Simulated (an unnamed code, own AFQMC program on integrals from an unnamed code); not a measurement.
# GaPHF (singlet): quantum Monte Carlo beside coupled cluster, cc-pVDZ

Aim: compute GaPHF (singlet) with auxiliary-field quantum Monte Carlo on the same integrals as coupled cluster, and set the energies side by side.

Program: unnamed code, Gaussian basis, and an in-house AFQMC program on its integrals; all values are calculated. Level of theory: cc-pVDZ, frozen cores. These are calculated values, not measurements.

The runs, in order: PBE (unrestricted); r2SCAN (unrestricted); PBE0 (unrestricted); B3LYP (unrestricted); wB97M-V (unrestricted); B2PLYP (unrestricted); CCSD(T) on RHF; CCSDT(Q) on RHF; CCSD(T) on RHF; CCSD(T) on RHF; Phaseless AFQMC, CISD trial on RHF; Phaseless AFQMC, single-determinant trial on RHF; Free-projection AFQMC, CISD trial on RHF; UHF.

### Step 1. The system

The geometry is a PBE0/def2-TZVP stationary point (not a proven minimum). No spin-orbit coupling is included. The filled d shell of Ga may be among the frozen orbitals whatever the setting's name suggests; the logs give the count.

4 atoms, charge 0, spin multiplicity 1.

Atoms are counted from 1 here; the program's logs count them from 0.

Bond lengths: F1–Ga2 1.729 Å, Ga2–P3 2.135 Å, P3–H4 1.435 Å. Angles: F1–Ga2–P3 178.3°, Ga2–P3–H4 83.1°.

As a file:

```xyz
4
FGaHP
F     0.00000    0.01688    2.02157
Ga    0.00000    0.00700    0.29210
P     0.00000   -0.07035   -1.84150
H     0.00000    1.35930   -1.72080
```

### Step 2. PBE (unrestricted)

File in.yaml:

```yaml
crystal:
  periodic: [false, false, false]
  atoms:
    - {symbol: F, position_ang: [0.000000, 0.016883, 2.021567]}
    - {symbol: Ga, position_ang: [0.000000, 0.007003, 0.292099]}
    - {symbol: P, position_ang: [0.000000, -0.070354, -1.841497]}
    - {symbol: H, position_ang: [0.000000, 1.359302, -1.720802]}
basis:
  gaussian: {orbitals: cc-pVDZ}
magnetization: {spin_polarized: true, initial_magnetization: 0}
hamiltonian: {xc: {name: PBE}}
output: {orbitals: {seedname: orbitals}}
```

Launch:

```sh
> dft run in.yaml --threads 1 --pin off --events-out ev --progress --plain --max-ram 1843MiB
```

The program printed:

```text
Functional definition: PBE
  name "PBE"
  cite "Perdew, Burke & Ernzerhof, Phys. Rev. Lett. 77, 3865 (1996) doi:10.1103/PhysRevLett.77.3865"
  parent pbe
  parameter kappa = 0.804
  parameter beta = 0.06672455060314922
  exchange = pbe_x(kappa = kappa, mu = beta*pi^2/3)
  correlation = pbe_c(beta = beta)
834 factors; their error is unknown
mean field evaluation 1: about -64380.6419 eV, gradient 3.0e1 eV
mean field evaluation 2: about -64358.7263 eV, gradient 7.3e1 eV
mean field evaluation 4: about -64384.7423 eV, gradient 2.9e0 eV
mean field evaluation 8: about -64384.7834 eV, gradient 7.9e-2 eV
mean field evaluation 16: about -64384.7834 eV, gradient 1.6e-5 eV
mean field -64384.78340985 eV, -2366.0971487385 hartree, gradient 1.6e-5 eV, S^2 0.000000; 0 other end points of the search recorded, 0 dependent functions left out
reference -64384.78344350 eV, -2366.0971499749 hartree; 28, 28 occupied and 36, 36 virtual orbitals, 834 factors
Total energy: -64384.78344350 eV, -2366.0971499749 hartree
```

It took 2 s on 1 thread of Arm Neoverse V1, shared host.

From the report: ⟨S²⟩ of the determinant 0.000 (pure singlet: 0.00).

### Step 3. r2SCAN (unrestricted)

Edit in.yaml of step 2 so:

```diff
@@ -10,3 +10,2 @@
 magnetization: {spin_polarized: true, initial_magnetization: 0}
-hamiltonian: {xc: {name: PBE}}
-output: {orbitals: {seedname: orbitals}}
+hamiltonian: {xc: {name: r2SCAN}}
```

The command is unchanged.

The program printed:

```text
Functional definition: r2SCAN
  name "r2SCAN"
  cite "Furness, Kaplan, Ning, Perdew & Sun, J. Phys. Chem. Lett. 11, 8208 (2020) doi:10.1021/acs.jpclett.0c02405"
  cite "Furness, Kaplan, Ning, Perdew & Sun, J. Phys. Chem. Lett. 11, 9248 (2020) doi:10.1021/acs.jpclett.0c03077"
  parent r2scan
  parameter k0 = 0.174
  parameter k1 = 0.065
  parameter a1 = 4.9479
  exchange = r2scan_x(k0 = k0, k1 = k1, a1 = a1)
  correlation = r2scan_c
834 factors; their error is unknown
mean field evaluation 1: about -64393.7846 eV, gradient 2.8e1 eV
mean field evaluation 2: about -64379.3755 eV, gradient 6.2e1 eV
mean field evaluation 4: about -64397.3511 eV, gradient 1.9e0 eV
mean field evaluation 8: about -64397.3507 eV, gradient 4.6e-2 eV
mean field -64397.35069505 eV, -2366.5589879511 hartree, gradient 6.7e-5 eV, S^2 0.000000; 0 other end points of the search recorded, 0 dependent functions left out
reference -64397.35070817 eV, -2366.5589884333 hartree; 28, 28 occupied and 36, 36 virtual orbitals, 834 factors
Total energy: -64397.35070817 eV, -2366.5589884333 hartree
```

Wall time 6 s (1 thread of Arm Neoverse V1, shared host).

From the report: ⟨S²⟩ of the determinant 0.000 (pure singlet: 0.00).

### Step 4. PBE0 (unrestricted)

Edit in.yaml of step 3 so:

```diff
@@ -10,2 +10,3 @@
 magnetization: {spin_polarized: true, initial_magnetization: 0}
-hamiltonian: {xc: {name: r2SCAN}}
+hamiltonian: {xc: {name: PBE0}}
+output: {orbitals: {seedname: orbitals}}
```

Launched as before.

The program printed:

```text
Functional definition: PBE0
  name "PBE0"
  cite "Adamo & Barone, J. Chem. Phys. 110, 6158 (1999) doi:10.1063/1.478522"
  cite "Perdew, Burke & Ernzerhof, Phys. Rev. Lett. 77, 3865 (1996) doi:10.1103/PhysRevLett.77.3865"
  parent pbe
  parameter a = 0.25
  parameter kappa = 0.804
  parameter beta = 0.06672455060314922
  exchange = (1 - a)*pbe_x(kappa = kappa, mu = beta*pi^2/3) + a*exact_x
  correlation = pbe_c(beta = beta)
690 factors; integrals over basis functions are off by at most 1.3e-3 eV
mean field evaluation 1: about -64383.5493 eV, gradient 2.6e1 eV
mean field evaluation 2: about -64377.7829 eV, gradient 4.7e1 eV
mean field evaluation 4: about -64386.4599 eV, gradient 1.6e0 eV
mean field evaluation 8: about -64386.5283 eV, gradient 6.5e-2 eV
mean field evaluation 16: about -64386.5284 eV, gradient 4.6e-5 eV
mean field -64386.52837084 eV, -2366.1612748720 hartree, gradient 4.6e-5 eV, S^2 0.000000; 0 other end points of the search recorded, 0 dependent functions left out
reference -64386.52839624 eV, -2366.1612758052 hartree; 28, 28 occupied and 36, 36 virtual orbitals, 690 factors
Total energy: -64386.52839624 eV, -2366.1612758052 hartree
```

Run time: 3.2 s. Hardware: 1 thread of Arm Neoverse V1, shared host.

From the report: ⟨S²⟩ of the determinant 0.000 (pure singlet: 0.00).

### Step 5. B3LYP (unrestricted)

Edit in.yaml of step 4 so:

```diff
@@ -10,3 +10,2 @@
 magnetization: {spin_polarized: true, initial_magnetization: 0}
-hamiltonian: {xc: {name: PBE0}}
-output: {orbitals: {seedname: orbitals}}
+hamiltonian: {xc: {name: B3LYP}}
```

The command is unchanged.

The program printed, cut to the lines that bear on the results:

```text
Functional definition: B3LYP
  name "B3LYP"
  cite "Stephens, Devlin, Chabalowski & Frisch, J. Phys. Chem. 98, 11623 (1994) doi:10.1021/j100096a001"
  cite "Becke, Phys. Rev. A 38, 3098 (1988) doi:10.1103/PhysRevA.38.3098"
  cite "Lee, Yang & Parr, Phys. Rev. B 37, 785 (1988) doi:10.1103/PhysRevB.37.785"
  cite "Vosko, Wilk & Nusair, Can. J. Phys. 58, 1200 (1980) doi:10.1139/p80-159"
[...]
690 factors; integrals over basis functions are off by at most 1.3e-3 eV
[...]
mean field -64401.31713199 eV, -2366.7047518202 hartree, gradient 3.3e-5 eV, S^2 0.000000; 0 other end points of the search recorded, 0 dependent functions left out
reference -64401.31734138 eV, -2366.7047595151 hartree; 28, 28 occupied and 36, 36 virtual orbitals, 690 factors
Total energy: -64401.31734138 eV, -2366.7047595151 hartree
```

Wall time 3.2 s (1 thread of Arm Neoverse V1, shared host).

From the report: ⟨S²⟩ of the determinant 0.000 (pure singlet: 0.00).

### Step 6. wB97M-V (unrestricted)

Edit in.yaml of step 5 so:

```diff
@@ -10,2 +10,3 @@
 magnetization: {spin_polarized: true, initial_magnetization: 0}
-hamiltonian: {xc: {name: B3LYP}}
+hamiltonian: {xc: {name: wB97M-V}}
+output: {orbitals: {seedname: orbitals}}
```

Same command.

The program printed, cut to the lines that bear on the results:

```text
Functional definition: wB97M-V
  name "wB97M-V"
  cite "Mardirossian & Head-Gordon, J. Chem. Phys. 144, 214110 (2016) doi:10.1063/1.4952647"
  cite "Becke, J. Chem. Phys. 107, 8554 (1997) doi:10.1063/1.475007"
  cite "Vydrov & Van Voorhis, J. Chem. Phys. 133, 244103 (2010) doi:10.1063/1.3521275"
  # Of w^i u^j: cxij and so on, Table III.
[...]
  gx(w, u) = 1 - cx + cx01*u + cx10*w
  gss(w, u) = css00 + css04*u^4 + css10*w + css20*w^2 + css43*w^4*u^3
  gos(w, u) = cos00 + cos10*w + (cos20 + cos21*u)*w^2 + (cos60 + cos61*u)*w^6
[...]
      + integral(e_c_pw_mod_opposite_spin*gos(b97_w_opposite, b97_u_opposite)) + vv10(b, c)
690 factors; integrals over basis functions are off by at most 1.3e-3 eV
174 factors; integrals over basis functions are off by at most 8.7e-6 eV
[...]
mean field -64395.44620693 eV, -2366.4889993035 hartree, gradient 2.6e-5 eV, S^2 0.000000; 0 other end points of the search recorded, 0 dependent functions left out
reference -64395.44624734 eV, -2366.4890007884 hartree; 28, 28 occupied and 36, 36 virtual orbitals, 690 factors
Total energy: -64395.44624734 eV, -2366.4890007884 hartree
```

It took 16 s on 1 thread of Arm Neoverse V1, shared host; peak memory 0.29 GiB.

From the report: ⟨S²⟩ of the determinant 0.000 (pure singlet: 0.00).

### Step 7. B2PLYP (unrestricted)

Edit in.yaml of step 6 so:

```diff
@@ -10,3 +10,3 @@
 magnetization: {spin_polarized: true, initial_magnetization: 0}
-hamiltonian: {xc: {name: wB97M-V}}
-output: {orbitals: {seedname: orbitals}}
+hamiltonian: {xc: {name: B2PLYP}}
+correlation: {electrons: outside_noble_gas}
```

Same command.

The program printed, cut to the lines that bear on the results:

```text
Functional definition: B2PLYP
  name "B2PLYP"
  cite "Grimme, J. Chem. Phys. 124, 034108 (2006) doi:10.1063/1.2148954"
  cite "Becke, Phys. Rev. A 38, 3098 (1988) doi:10.1103/PhysRevA.38.3098"
  cite "Lee, Yang & Parr, Phys. Rev. B 37, 785 (1988) doi:10.1103/PhysRevB.37.785"
[...]
690 factors; integrals over basis functions are off by at most 1.3e-3 eV
[...]
mean field -64379.31035112 eV, -2365.8960175400 hartree, gradient 7.8e-6 eV, S^2 0.000000; 2 other end points of the search recorded, 0 dependent functions left out
20 core orbitals not correlated, not the lowest: weight in the atoms' cores, before any rotation towards them, 0.947 or more for the frozen orbitals, at most 0.045 for the correlated occupied ones
reference -64379.31048414 eV, -2365.8960224280 hartree; 8, 8 occupied and 36, 36 virtual orbitals, 690 factors
second order -12.35241065 eV of doubles, -0.00000000 eV of singles
Total energy: -64382.64563501 eV, -2366.0185869621 hartree
```

It took 4.5 s on 1 thread of Arm Neoverse V1, shared host.

From the report: ⟨S²⟩ of the determinant 0.000 (pure singlet: 0.00).

### Step 8. CCSD(T) on RHF

Edit in.yaml of step 7 so:

```diff
@@ -9,4 +9,3 @@
   gaussian: {orbitals: cc-pVDZ}
-magnetization: {spin_polarized: true, initial_magnetization: 0}
-hamiltonian: {xc: {name: B2PLYP}}
-correlation: {electrons: outside_noble_gas}
+magnetization: {spin_polarized: false}
+correlation: {method: ccsd_t, electrons: outside_noble_gas, hamiltonian_folder: ham}
```

Launched as before.

The program printed, cut to the lines that bear on the results:

```text
Functional definition: HF
  name "HF"
  cite "Fock, Z. Phys. 61, 126 (1930) doi:10.1007/BF01340294"
  parent pbe
[...]
690 factors; integrals over basis functions are off by at most 1.3e-3 eV
[...]
mean field -64327.46770273 eV, -2363.9908353515 hartree, gradient 6.8e-6 eV, S^2 0.000000; 0 other end points of the search recorded, 0 dependent functions left out
20 core orbitals not correlated, not the lowest: weight in the atoms' cores, before any rotation towards them, 0.948 or more for the frozen orbitals, at most 0.047 for the correlated occupied ones
reference -64327.46770273 eV, -2363.9908353515 hartree; 8, 8 occupied and 36, 36 virtual orbitals, 690 factors
second order -9.89293133 eV of doubles, -0.00000000 eV of singles
cycle   1  -10.08584670 eV  change   -1.9e-1 eV  update   1.0e-1
[...]
cycle  10  -10.45555692 eV  change   -3.7e-6 eV  update   1.6e-5
perturbative correction -0.31638622 eV, -0.0116269791 hartree
Total energy: -64338.23964586 eV, -2364.3866969603 hartree
```

It took 1.5 s on 1 thread of Arm Neoverse V1, shared host.

From the report: correlation -10.7719 eV; T1 0.019; largest double amplitude 0.07.

This run also writes the integrals to the folder ham.

### Step 9. CCSDT(Q) on RHF

Edit in.yaml of step 8 so:

```diff
@@ -10,2 +10,2 @@
 magnetization: {spin_polarized: false}
-correlation: {method: ccsd_t, electrons: outside_noble_gas, hamiltonian_folder: ham}
+correlation: {method: ccsdt_q, electrons: outside_noble_gas}
```

Same command.

The program printed, cut to the lines that bear on the results:

```text
Functional definition: HF
  name "HF"
  cite "Fock, Z. Phys. 61, 126 (1930) doi:10.1007/BF01340294"
  parent pbe
[...]
1227 factors; integrals over basis functions are off by at most 1.6e-7 eV
[...]
mean field -64327.46806377 eV, -2363.9908486195 hartree, gradient 6.5e-6 eV, S^2 0.000000; 0 other end points of the search recorded, 0 dependent functions left out
20 core orbitals not correlated, not the lowest: weight in the atoms' cores, before any rotation towards them, 0.948 or more for the frozen orbitals, at most 0.047 for the correlated occupied ones
reference -64327.46806377 eV, -2363.9908486195 hartree; 8, 8 occupied and 36, 36 virtual orbitals, 1227 factors
second order -9.89297202 eV of doubles, -0.00000000 eV of singles
cycle   1  -10.08586684 eV  change   -1.9e-1 eV  update   1.2e-1
[...]
cycle  16  -10.80129291 eV  change    5.9e-7 eV  update   1.5e-6
perturbative correction -0.03563362 eV, -0.0013095113 hartree
Total energy: -64338.30499029 eV, -2364.3890983238 hartree
```

Wall time 23 s (1 thread of Arm Neoverse V1, shared host); peak memory 0.37 GiB.

From the report: correlation -10.8369 eV; T1 0.020; largest double amplitude 0.09.

### Step 10. CCSD(T) on RHF

Edit in.yaml of step 9 so:

```diff
@@ -8,4 +8,4 @@
 basis:
-  gaussian: {orbitals: cc-pVDZ}
+  gaussian: {orbitals: def2-TZVPP}
 magnetization: {spin_polarized: false}
-correlation: {method: ccsdt_q, electrons: outside_noble_gas}
+correlation: {method: ccsd_t, electrons: outside_noble_gas}
```

Same command.

The program printed, cut to the lines that bear on the results:

```text
Functional definition: HF
  name "HF"
  cite "Fock, Z. Phys. 61, 126 (1930) doi:10.1007/BF01340294"
  parent pbe
[...]
853 factors; integrals over basis functions are off by at most 1.1e-3 eV
[...]
mean field -64329.82411424 eV, -2364.0774318775 hartree, gradient 3.1e-6 eV, S^2 0.000000; 0 other end points of the search recorded, 0 dependent functions left out
20 core orbitals not correlated, not the lowest: weight in the atoms' cores, before any rotation towards them, 0.950 or more for the frozen orbitals, at most 0.041 for the correlated occupied ones
reference -64329.82411424 eV, -2364.0774318775 hartree; 8, 8 occupied and 107, 107 virtual orbitals, 853 factors
second order -12.79275520 eV of doubles, -0.00000000 eV of singles
cycle   1  -12.86111790 eV  change   -6.8e-2 eV  update   9.8e-2
[...]
cycle  10  -13.26715162 eV  change   -1.0e-5 eV  update   1.5e-5
perturbative correction -0.56037615 eV, -0.0205934437 hartree
Total energy: -64343.65164201 eV, -2364.5855841505 hartree
```

It took 7.5 s on 1 thread of Arm Neoverse V1, shared host; peak memory 0.45 GiB.

From the report: correlation -13.8275 eV; T1 0.017; largest double amplitude 0.06.

### Step 11. CCSD(T) on RHF

Edit in.yaml of step 10 so:

```diff
@@ -8,3 +8,3 @@
 basis:
-  gaussian: {orbitals: def2-TZVPP}
+  gaussian: {orbitals: "def2-QZVPP.json"}
 magnetization: {spin_polarized: false}
```

Launched as before.

The program printed, cut to the lines that bear on the results:

```text
Functional definition: HF
  name "HF"
  cite "Fock, Z. Phys. 61, 126 (1930) doi:10.1007/BF01340294"
  parent pbe
[...]
1554 factors; integrals over basis functions are off by at most 9.8e-4 eV
[...]
mean field -64331.31072541 eV, -2364.1320638302 hartree, gradient 2.8e-6 eV, S^2 0.000000; 0 other end points of the search recorded, 0 dependent functions left out
20 core orbitals not correlated, not the lowest: weight in the atoms' cores, before any rotation towards them, 0.950 or more for the frozen orbitals, at most 0.041 for the correlated occupied ones
reference -64331.31072541 eV, -2364.1320638302 hartree; 8, 8 occupied and 218, 218 virtual orbitals, 1554 factors
second order -13.89344733 eV of doubles, -0.00000000 eV of singles
cycle   1  -13.80745064 eV  change    8.6e-2 eV  update   9.7e-2
[...]
cycle  10  -14.22047597 eV  change   -1.9e-5 eV  update   1.5e-5
perturbative correction -0.64600025 eV, -0.0237400713 hartree
Total energy: -64346.17720162 eV, -2364.6783967542 hartree
```

Wall time 7.6 min (1 thread of Arm Neoverse V1, shared host); peak memory 1.6 GiB.

From the report: correlation -14.8665 eV; T1 0.016; largest double amplitude 0.05.

### Step 12. Phaseless AFQMC, CISD trial on RHF

It reads the integrals that the CCSD(T) run on this determinant wrote.

Launch:

```sh
> afqmc ham --method phaseless --trial cisd --walkers 60 --populations 1 --least-time 40 --time-step 0.005 --steps-per-block 50 --equilibration-blocks 28 --max-blocks 300 --target-error 0.00048 --factor-cut 1e-05 --seed 5933 --release-times 0.24,0.51,0.99,1.62,2.4 --release-step 0.03 --release-every 4 --taylor-order 6
```

The program printed:

```text
orbitals 44  electrons 8 8  factors 346 of 690
reference energy -2363.99083535 Eh
CCSD correlation -0.38423436 Eh in 13 cycles, weight of the determinant in the CISD state 0.8450
energy of the start -2364.375070 Eh
 block  time / (1/Eh)  mean weight  energy / Eh
     1     0.250  1.0030  -2364.366798
     2     0.500  1.0024  -2364.376772
     3     0.750  1.0017  -2364.374420
     4     1.000  1.0015  -2364.375904
     5     1.250  0.9960  -2364.375027
     6     1.500  1.0000  -2364.385704
     7     1.750  0.9983  -2364.384389
     8     2.000  0.9972  -2364.386353
     9     2.250  0.9985  -2364.394059
    10     2.500  0.9985  -2364.410883
    17     4.250  0.9974  -2364.404244
    25     6.250  0.9937  -2364.383281
    33     8.250  1.0034  -2364.382850
    41    10.250  1.0024  -2364.396651
    49    12.250  0.9979  -2364.408669
    57    14.250  1.0004  -2364.382598
    65    16.250  0.9968  -2364.400080
    73    18.250  1.0006  -2364.383464
    81    20.250  1.0011  -2364.413946
    89    22.250  0.9967  -2364.383431
    97    24.250  0.9995  -2364.382748
   105    26.250  0.9978  -2364.402178
   113    28.250  1.0003  -2364.403479
   121    30.250  0.9962  -2364.399616
   129    32.250  0.9992  -2364.387832
   137    34.250  1.0017  -2364.380766
   145    36.250  0.9947  -2364.384343
   153    38.250  0.9974  -2364.382494
   161    40.250  0.9992  -2364.378474
   169    42.250  1.0029  -2364.397876
   177    44.250  1.0032  -2364.395672
   185    46.250  0.9981  -2364.384480
   193    48.250  0.9995  -2364.382019
   201    50.250  0.9982  -2364.388319
   209    52.250  1.0001  -2364.386570
   217    54.250  1.0028  -2364.386112
   225    56.250  1.0044  -2364.393735
   233    58.250  1.0010  -2364.400170
   241    60.250  1.0010  -2364.375166
   249    62.250  0.9994  -2364.380153
   257    64.250  0.9991  -2364.387822
   265    66.250  1.0017  -2364.387302
   273    68.250  0.9997  -2364.412828
   281    70.250  0.9999  -2364.386971
   289    72.250  0.9985  -2364.389104
   297    74.250  0.9977  -2364.381829
   305    76.250  0.9998  -2364.383398
   313    78.250  1.0010  -2364.382181
   321    80.250  1.0021  -2364.382880
blocks merged  error / Eh  count
     1  0.000520  300
     2  0.000664  150
     4  0.000810  75
     8  0.001017  37
    16  0.001243  18
    32  0.001332  9
released: time / (1/Eh)  energy / Eh  error  mean overlap
  0.24  -2364.389048  0.001223  0.9881
  0.51  -2364.389288  0.000905  0.9744
  0.99  -2364.389125  0.001458  0.9878
  1.62  -2364.387668  0.001287  1.0208
  2.40  -2364.389689  0.001427  0.9954
energy -2364.389047 +/- 0.001243 Eh
```

Energy -64338.3036 ± 0.0338 eV. Caveats: constraint bias not in the error; error above the target.

[end of part 1 of 2]
